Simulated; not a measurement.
# N₂ on a two-dimensional sheet of SnO: a probe moved over the surface at fixed height, part 2 of 3

How does the energy of N₂ on a two-dimensional sheet of SnO (4 atoms of substrate and one adsorbate in a 1 × 1 cell) change over two coordinates at once? A grid of runs gives the map.

DFT PBE+D3(BJ), scalar-relativistic, plane waves, PAW. Earlier steps stand in the parts before.

## 9. Point (2/8, 3/8) of the map's two axes

The input, input.yaml:

```yaml
crystal:
  lattice:
    - [3.8201526697, 0.0002954396, 0.0]
    - [-0.0003145245, 3.8201526682, 0.0]
    - [0.0, 0.0, 21.1630377761]
  atoms:
    - { symbol: Sn, position: [0.9999453086, 0.9999453086, 0.1890087823] }
    - { symbol: O, position: [0.9999461247, 0.4999461247, 0.2448381439] }
    - { symbol: O, position: [0.4999461247, 0.9999461247, 0.2448381439] }
    - { symbol: Sn, position: [0.4999453086, 0.4999453086, 0.3006675055] }
    - { symbol: "N", position: [0.7499453086, 0.8749453086, 0.4755006291] }
    - { symbol: "N", position: [0.7499453086, 0.8749453086, 0.5274780442] }
basis:
  ecutwfc: 420
kpoints:
  mp_grid: { grid: [7, 7, 1] }
hamiltonian:
  xc: pbe
  pseudopotentials: { kind: paw, paw: { folder: soft_1 } }
  dispersion: d3bj
scf:
  occupations: { method: gaussian, width: 0.05 }
output:
  forces: true
  eigenvalues: true
efield:
  axis: 3
  dipole_correction: true
  ramp_width: 0.04
```

The run is started by

```sh
> dft run input.yaml --threads 1 --pin off --max-ram 3072MiB --backend cpu --events-out ev --progress --plain --runs-dir out
```

What it wrote, shortened:

```text
[...]
SCF converged after 11 iterations
Free energy (F): -13952.119631 eV
[...]
E sigma→0 (E₀):  -13952.119631 eV
Fermi energy:    -0.137265 eV
Dipole field:    D = 0.000197 V/Å  (p = 0.000337 e·Å, saw-weighted, corrected)
Work function:   Φ+ = 4.0825 eV   Φ− = 4.0866 eV
Levels:          The Fermi level and band energies are counted from a zero that moves with the ramp; work functions are not
[...]
--- Forces (eV/Å), atoms counted from 1 ---
  atom   1  Sn    -0.00148610    -0.00138097     0.00290736
  atom   2  O     -0.00694699     0.00263512     0.00419669
  atom   3  O      0.00304040    -0.00618914     0.00592849
  atom   4  Sn    -0.00908555    -0.01040335     0.00629075
  atom   5  N      0.02439751     0.02476517    -0.35376186
  atom   6  N     -0.00991860    -0.00937647     0.33443857
[...]
--- Band table (eV; the first three rows and the last of 25) ---
[...]
```

Run time: 31 s. Hardware: 1 thread of Arm Neoverse V1, shared host; peak memory 0.51 GiB.

From the log: gap on the mesh 2.62 eV; ionisation potential 5.39 eV; electron affinity 2.77 eV.

## 10. Grid point (1/8, 3/8) of the map's two axes

input.yaml: that of step 9 with these lines changed.

```diff
@@ -10,4 +10,4 @@
     - { symbol: Sn, position: [0.4999453086, 0.4999453086, 0.3006675055] }
-    - { symbol: "N", position: [0.7499453086, 0.8749453086, 0.4755006291] }
-    - { symbol: "N", position: [0.7499453086, 0.8749453086, 0.5274780442] }
+    - { symbol: "N", position: [0.6249453086, 0.8749453086, 0.4755006291] }
+    - { symbol: "N", position: [0.6249453086, 0.8749453086, 0.5274780442] }
 basis:
```

The run is started by

```sh
> dft run input.yaml --threads 1 --pin off --max-ram 3072MiB --backend cpu --events-out ev --progress --plain --runs-dir out
```

What it wrote:

```text
Warning: RAYON_NUM_THREADS=1 ignored (pool sized by the plan → 1); use --threads N
Engine: dft, aarch64-unknown-linux-gnu
[... 5 set-up lines as earlier in the session ...]
  parameter kappa = 0.804
  parameter beta = 0.06672455060314922
  exchange = pbe_x(kappa = kappa, mu = beta*pi^2/3)
  correlation = pbe_c(beta = beta)
Crystal: 6 atoms, lattice volume = 308.844 Å³
Basis set: ecut = 420 eV, 6015 PW (Γ), exchange–correlation on 54×54×288 points (8 copies of the dense FFT grid, shifted against one another)
Bands: 31, of which v1, the nominal top of the filled ones, is band 25 counted from 1 (24 counted from 0)
Symmetry: 1 space group operations
Space group: P1 (ITA 1), of the structure as read, at distance tolerance 6.8e-5 Å
k-points: 25 of 49 (time reversal used)
Non-local potential: Sn, projectors of the file, l = 0: 2, l = 1: 2, l = 2: 2, l = 3: 1
Non-local potential: O, projectors of the file, l = 0: 2, l = 1: 2, l = 2: 1
Non-local potential: N, projectors of the file, l = 0: 2, l = 1: 2, l = 2: 1
PAW form: soft (Blöchl's): semilocal exchange-correlation on the pseudo side does not see the compensation charge
PAW one-centre angular grid: Sn, 590 points (default); XC on 64 Gauss nodes
PAW one-centre angular grid: O, 110 points (default); XC on 64 Gauss nodes
PAW one-centre angular grid: N, 110 points (default); XC on 64 Gauss nodes
Initial wavefunctions: pseudopotential atomic-orbital guess
Functional: x = pbe(κ = 0.804, μ = 0.2195149727645171), c = pbe(β = 0.06672455060314922)
SCF iter   1: F=—  HF=-13956.991174 eV  |F-HF|=—  |Δ(HF+E_count)|=         —  Δρ=7.60e-2  dr2=1.87e1  ethr=3.10e-3  p=-0.000 e·Å  D=-5.07e-7 V/Å  ΔV_dip=0.00 eV  dr2_dipole=1.09e-5  V_vac-E_F(+/−)=5.82/5.82 eV  ⟨swp⟩=7.3  Hψ=3772  notcnv=0
efield: sawtooth ramp at fractional position 0.8382 (placed from the atoms, in the widest stretch of the axis that holds none; the zero of the levels goes with the place), width 0.0400; the density the first Hamiltonian is built on has a dipole p = -0.000 e·Å; the dipole correction subtracts the counter field D = -5.07e-7 V/Å, which shifts the + side's vacuum level by +0.00 eV against the − side's; the planar-averaged density in the ramp window peaks in size at 2.4e-6 e/Å³
preconditioner: auto → Resta (q_TF=auto, 2.014 Å⁻¹)  ε∞=1.8  [insulator: Δε(μ)=3.412 eV  Ē_g=16.592 eV  σ=0.050 eV  W_gap=1.00  n_scr=40 (ndim 8)  ℏωp=14.6 eV  f_vac=0.563  D(μ)=0.00/eV (n_scr^D=0)  ε∞_Penn≈1.8  vacuum switching on, ρ_ref=2.0e-2 e/Å³]
SCF iter   2: F=—  HF=-13953.582693 eV  |F-HF|=—  |Δ(HF+E_count)|=    3.41e0  Δρ=5.54e-2  dr2=7.44e0  ethr=3.10e-3  p=-0.001 e·Å  D=-3.77e-4 V/Å  ΔV_dip=0.01 eV  dr2_dipole=1.20e-4  V_vac-E_F(+/−)=3.56/3.55 eV  ⟨swp⟩=4.2  Hψ=2004  notcnv=0  defer=46
SCF iter   3: F=—  HF=-13952.221371 eV  |F-HF|=—  |Δ(HF+E_count)|=    1.36e0  Δρ=1.52e-2  dr2=5.29e-1  ethr=3.10e-3  p=-0.003 e·Å  D=-2.00e-3 V/Å  ΔV_dip=0.04 eV  dr2_dipole=1.19e-4  V_vac-E_F(+/−)=4.40/4.36 eV  ⟨swp⟩=3.1  Hψ=1493  notcnv=0  defer=46
SCF iter   4: F=—  HF=-13952.116006 eV  |F-HF|=—  |Δ(HF+E_count)|=   1.05e-1  Δρ=4.55e-3  dr2=3.97e-2  ethr=1.06e-3  p=0.009 e·Å  D=5.06e-3 V/Å  ΔV_dip=-0.11 eV  dr2_dipole=2.45e-4  V_vac-E_F(+/−)=3.99/4.10 eV  ⟨swp⟩=2.1  Hψ=1706  notcnv=0  defer=46
SCF iter   5: F=—  HF=-13952.114023 eV  |F-HF|=—  |Δ(HF+E_count)|=   1.98e-3  Δρ=1.42e-3  dr2=7.02e-3  ethr=7.95e-5  p=-0.005 e·Å  D=-2.87e-3 V/Å  ΔV_dip=0.06 eV  dr2_dipole=4.96e-4  V_vac-E_F(+/−)=4.13/4.07 eV  ⟨swp⟩=2.1  Hψ=1051  notcnv=0  defer=46
SCF iter   6: F=—  HF=-13952.113389 eV  |F-HF|=—  |Δ(HF+E_count)|=   6.34e-4  Δρ=6.71e-4  dr2=1.53e-3  ethr=1.40e-5  p=0.005 e·Å  D=2.84e-3 V/Å  ΔV_dip=-0.06 eV  dr2_dipole=4.46e-5  V_vac-E_F(+/−)=4.06/4.12 eV  ⟨swp⟩=2.0  Hψ=1636  notcnv=0  defer=46
SCF iter   7: F=—  HF=-13952.113370 eV  |F-HF|=—  |Δ(HF+E_count)|=   1.95e-5  Δρ=1.99e-4  dr2=1.77e-4  ethr=3.06e-6  p=0.005 e·Å  D=2.83e-3 V/Å  ΔV_dip=-0.06 eV  dr2_dipole=3.48e-5  V_vac-E_F(+/−)=4.07/4.13 eV  ⟨swp⟩=2.2  Hψ=896  notcnv=0  defer=46
SCF iter   8: F=—  HF=-13952.113387 eV  |F-HF|=—  |Δ(HF+E_count)|=   1.67e-5  Δρ=7.28e-5  dr2=1.58e-5  ethr=3.54e-7  p=0.003 e·Å  D=1.55e-3 V/Å  ΔV_dip=-0.03 eV  dr2_dipole=1.10e-7  V_vac-E_F(+/−)=4.09/4.12 eV  ⟨swp⟩=2.0  Hψ=884  notcnv=0  defer=46
SCF iter   9: F=—  HF=-13952.113273 eV  |F-HF|=—  |Δ(HF+E_count)|=   1.14e-4  Δρ=2.88e-5  dr2=2.64e-6  ethr=3.16e-8  p=0.003 e·Å  D=1.54e-3 V/Å  ΔV_dip=-0.03 eV  dr2_dipole=1.10e-9  V_vac-E_F(+/−)=4.09/4.12 eV  ⟨swp⟩=2.0  Hψ=1328  notcnv=0  defer=46
SCF iter  10: F=—  HF=-13952.113273 eV  |F-HF|=—  |Δ(HF+E_count)|=   2.19e-7  Δρ=2.02e-5  dr2=1.11e-6  ethr=5.27e-9  p=0.003 e·Å  D=1.56e-3 V/Å  ΔV_dip=-0.03 eV  dr2_dipole=3.54e-9  V_vac-E_F(+/−)=4.09/4.12 eV  ⟨swp⟩=2.0  Hψ=1079  notcnv=0  defer=46
SCF iter  11: F=-13952.113273 eV  HF=-13952.113273 eV  |F-HF|=1.20e-8  |Δ(HF+E_count)|=   1.36e-7  Δρ=3.09e-6  dr2=1.80e-8  ethr=2.00e-10  p=0.003 e·Å  D=1.56e-3 V/Å  ΔV_dip=-0.03 eV  dr2_dipole=1.43e-10  V_vac-E_F(+/−)=4.09/4.12 eV  ⟨swp⟩=13.1  Hψ=4309  notcnv=0
SCF 1 converged in 11 iterations: F = -13952.113273 eV  dr2 = 1.80e-8
SCF converged after 11 iterations
Free energy (F): -13952.113273 eV
Harris-Foulkes:  -13952.113273 eV  (|F-HF|=1.20e-8)
Internal energy: -13952.113273 eV  (E = F + TS)
E sigma→0 (E₀):  -13952.113273 eV
Fermi energy:    -0.154845 eV
Dipole field:    D = 0.001543 V/Å  (p = 0.002634 e·Å, saw-weighted, corrected)
Work function:   Φ+ = 4.0867 eV   Φ− = 4.1194 eV
Levels:          The Fermi level and band energies are counted from a zero that moves with the ramp; work functions are not
--- Per-component energies (eV) ---
  E_band       = -697.425750
  E_kinetic    = 916.651849
  E_local      = -26806.344422  (includes V_loc(G=0)·N_el)
  E_nonlocal   = 469.582314
  E_hartree    = 12989.926760
  E_xc         = -507.421765
  E_vxc        = -484.569072  (∫ρ·V_xc dr)
  E_paw        = -9319.435984  (= ΣΔE_a)
  E_vpaw       = -772.707076  (= ΣTr[D̂ρ^β])
  E_aug_tail   = 0.003741  (compensation charges beyond the density's cutoff)
  E_efield     = 0.000002  (sawtooth field / dipole correction)
  E_vefield    = 0.101378  (∫n·V_field dr)
  E_ewald      = 8305.573638
  E_disp       = -0.649406  (pairwise vdW)
  E_smearing   = -0.000000  (= −TS)
  E_closure    = 0.000000  (closes the sum)
  Σ components = -13952.113273   (vs F -13952.113273, Δ=0.00e0)
--- Forces (eV/Å), atoms counted from 1 ---
  atom   1  Sn    -0.00106773    -0.00175998     0.00185971
  atom   2  O     -0.00502972     0.00321678     0.00235786
  atom   3  O      0.00221717    -0.00768436     0.00599968
  atom   4  Sn    -0.00677917    -0.01520012    -0.00820746
  atom   5  N      0.01806099     0.03386723    -0.34239427
  atom   6  N     -0.00744270    -0.01238375     0.34034696
  max |Σ_I F_I| component: 5.58e-5 eV/Å
--- Band table (eV; the first three rows and the last of 25) ---
  k-point 0: bands = ["-24.6192", "-22.0136", "-21.6542", "-21.6108", "-21.6108", "-21.6011", "-21.5688", "-21.5644", "-21.5354", "-21.5291", "-21.5291", "-20.0791", "-17.5797", "-9.9731", "-8.3301", "-7.8622", "-7.8596", "-6.8174", "-6.0783", "-6.0783", "-5.1299", "-3.4978", "-3.0916", "-3.0915", "-1.4656", "1.7305", "1.8581", "1.9255", "1.9324", "3.4427", "3.8427"]
  k-point 1: bands = ["-24.6157", "-22.0042", "-21.6543", "-21.6135", "-21.6102", "-21.6053", "-21.5950", "-21.5660", "-21.5580", "-21.5296", "-21.5209", "-19.9170", "-17.6752", "-9.9576", "-8.2806", "-7.9393", "-7.8560", "-6.7798", "-6.0720", "-5.9515", "-5.3997", "-3.7176", "-3.2685", "-3.0445", "-1.4461", "1.7370", "1.9362", "2.1593", "2.3293", "3.3944", "3.6598"]
  k-point 2: bands = ["-24.6077", "-21.9781", "-21.7462", "-21.6193", "-21.6145", "-21.6096", "-21.6068", "-21.5585", "-21.5411", "-21.5325", "-21.5170", "-19.5061", "-17.9622", "-9.9224", "-8.1246", "-8.0874", "-7.8412", "-6.7097", "-6.1721", "-5.9075", "-5.5873", "-4.1234", "-3.7429", "-2.8338", "-1.4605", "1.4300", "1.9639", "2.3751", "2.6800", "3.2526", "3.7708"]
  k-point 24: bands = ["-24.5978", "-21.9354", "-21.8685", "-21.6222", "-21.6216", "-21.6028", "-21.6013", "-21.5436", "-21.5342", "-21.5208", "-21.5136", "-18.8999", "-18.3987", "-9.8815", "-8.2117", "-7.9896", "-7.8978", "-7.4182", "-6.6271", "-5.7626", "-5.0842", "-4.3105", "-3.6875", "-2.2688", "-1.7152", "1.1664", "1.8091", "1.8825", "2.0715", "4.3505", "4.5230"]
```

It took 31 s on 1 thread of Arm Neoverse V1, shared host; peak memory 0.51 GiB.

This gives gap on the mesh 2.55 eV; ionisation potential 5.36 eV (top face), 5.40 eV (bottom face); electron affinity 2.81 eV (top face), 2.84 eV (bottom face).

[end of part 2 of 3]
